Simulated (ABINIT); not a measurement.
RuRh:

```
Rh Ru
1.0
     2.70942    0.00000    0.00000
    -1.35471    2.34642    0.00000
     0.00000    0.00000    4.29837
Rh Ru
1 1
Direct
  0.66667 0.33333 0.00000
  0.00000 0.00000 0.50000
```

The cell comes from a database or a generator and needn't be the stable form of this composition.

- Program: ABINIT 10.8.3 (patched build)
- Task: relaxation of cell and atoms
- Functional: LDA
- Potentials or basis: JTH PAW LDA v2.0
- Cutoff: 435 eV
- k mesh: 11 × 11 × 6
- Occupations: fermi-dirac, width 0.05 eV
- Spin: no spin polarisation

At the start: pressure -11.9 GPa; volume 13.66 Å³/atom.

Problem. How do energy, volume and symmetry change on relaxing?

Solution. Over 3 steps the energy falls by 19.6 meV/atom and the volume is 13.15 Å³/atom (-3.7 %); space group P-6m2 (No. 187, to 0.05 Å).

The path:
```
step  energy change (eV)  largest force (eV/Å)  pressure (GPa)  volume (Å³)
   1              0.0000                0.0000          -11.87        27.33
   2             -0.0392                0.0000           -0.53        26.35
   3             -0.0392                0.0000            0.03        26.30
```

Final structure:
```
Rh Ru
1.0
     2.67565    0.00000    0.00000
    -1.33783    2.31719    0.00000
     0.00000    0.00000    4.24248
Rh Ru
1 1
Cartesian
  1.3378 0.7724 0.0000
  0.0000 0.0000 2.1212
```

The LDA cell relaxation behind this (2 atoms in its input) needed 70 s of wall time on one thread of Arm Neoverse V2. Launch command: `abinit run.abi > log 2>&1`. The host was shared with other jobs, which can slow a run.
